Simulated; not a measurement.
# Al₃Pt₂: a normal mode against strain, part 3 of 3

Aim: map the energy of Al₃Pt₂ (P-3m1, No. 164; 5 atoms in the cell) over two coordinates, and find its wells, ridges and stiffness.

DFT PBEsol, scalar-relativistic, plane waves, PAW. The steps go on from the part before.

## Step 16: Energy over the grid

42 points were computed, 35 more follow by symmetry. Energies in eV, from the relaxed high-symmetry cell:

| strain +e along z and -e/2 along x and y (%) ↓, amplitude of mode 14 (336 cm⁻¹), largest displacement in the unstrained cell (Å) → | −0.249 | −0.199 | −0.149 | −0.100 | −0.050 | 0.000 | 0.050 | 0.100 | 0.149 | 0.199 | 0.249 |
| --- | --- | --- | --- | --- | --- | --- | --- | --- | --- | --- | --- |
| 7.00 | 0.758 | 0.596 | 0.472 | 0.386 | 0.334 | 0.317 | 0.334 | 0.386 | 0.472 | 0.596 | 0.758 |
| 4.67 | 0.572 | 0.416 | 0.297 | 0.213 | 0.164 | 0.148 | 0.164 | 0.213 | 0.297 | 0.416 | 0.572 |
| 2.33 | 0.446 | 0.295 | 0.181 | 0.102 | 0.054 | 0.038 | 0.054 | 0.102 | 0.181 | 0.295 | 0.446 |
| 0.00 | 0.390 | 0.246 | 0.137 | 0.060 | 0.015 | 0.000 | 0.015 | 0.060 | 0.137 | 0.246 | 0.390 |
| −2.33 | 0.419 | 0.281 | 0.177 | 0.105 | 0.062 | 0.047 | 0.062 | 0.105 | 0.177 | 0.281 | 0.419 |
| −4.67 | 0.557 | 0.426 | 0.327 | 0.258 | 0.218 | 0.204 | 0.218 | 0.258 | 0.327 | 0.426 | 0.557 |
| −7.00 | 0.823 | 0.699 | 0.606 | 0.541 | 0.503 | 0.490 | 0.503 | 0.541 | 0.606 | 0.699 | 0.823 |

On the same grid, largest force on an atom (eV/Å):

```tsv
strain +e along z and -e/2 along x and y (%) ↓, amplitude of mode 14 (336 cm⁻¹), largest displacement in the unstrained cell (Å) →	−0.249	−0.199	−0.149	−0.100	−0.050	0.000	0.050	0.100	0.149	0.199	0.249
7.00	3.54	2.76	2.03	1.33	0.67	0.60	0.67	1.33	2.03	2.76	3.54
4.67	3.37	2.63	1.93	1.27	0.63	0.44	0.63	1.27	1.93	2.63	3.37
2.33	3.20	2.49	1.83	1.20	0.59	0.25	0.59	1.20	1.83	2.49	3.20
0.00	3.03	2.35	1.72	1.13	0.56	0.00	0.56	1.13	1.72	2.35	3.03
−2.33	2.86	2.22	1.62	1.06	0.52	0.28	0.52	1.06	1.62	2.22	2.86
−4.67	2.69	2.08	1.52	0.99	0.62	0.61	0.62	0.99	1.52	2.08	2.69
−7.00	2.53	1.95	1.42	1.01	0.98	0.98	0.98	1.01	1.42	1.95	2.53
```

## Step 17: Summary of results

This closing draws on all 3 parts. Changes of volume or cell count from the first structure of part 1.

| quantity | value |
| --- | --- |
| relaxed cell | a = 4.206 Å, b = 4.206 Å, c = 5.179 Å, α = 90.00°, β = 90.00°, γ = 120.00° |
| space group (0.01 Å) | P-3m1 (No. 164) |
| volume | 15.87 Å³/atom |
| formation energy (elements from runs with the same settings, not shown) | -0.99 eV/atom |
| lowest point | (0.000 Å, 0.00 %), 0.000 eV |
| highest computed point | (−0.249 Å, −7.00 %), 0.823 eV above the lowest |
| modes | 15 from 0 to 357 cm⁻¹ |
| largest force on an atom (eV/Å) | 0.00 at (0.000 Å, 0.00 %) to 3.54 at (−0.249 Å, 7.00 %); 0.00 at the lowest point |
| time for all points | 9.6 min on 4 threads, shared host |
| step 12, run with symmetry.detect false, ecutrho_ratio 12 (against step 11) | 0.0 meV/atom |

What this shows: The volume hardly moved (-0.2 %). The cell is stable against its own zone-centre modes, which says nothing of other wave vectors. The lowest computed point is at (0.000 Å, 0.00 %), which is the relaxed high-symmetry cell itself. The grid shows no other well, apart from its symmetry copies. The highest computed point, (−0.249 Å, −7.00 %), lies 0.823 eV above the lowest. Round the minimum the two coordinates are nearly uncoupled. Spin-orbit coupling is left out for Pt.

Hardware used for the timed run behind this: 4 threads of Arm Neoverse V2. The machine was shared with other jobs. The program was a development build.
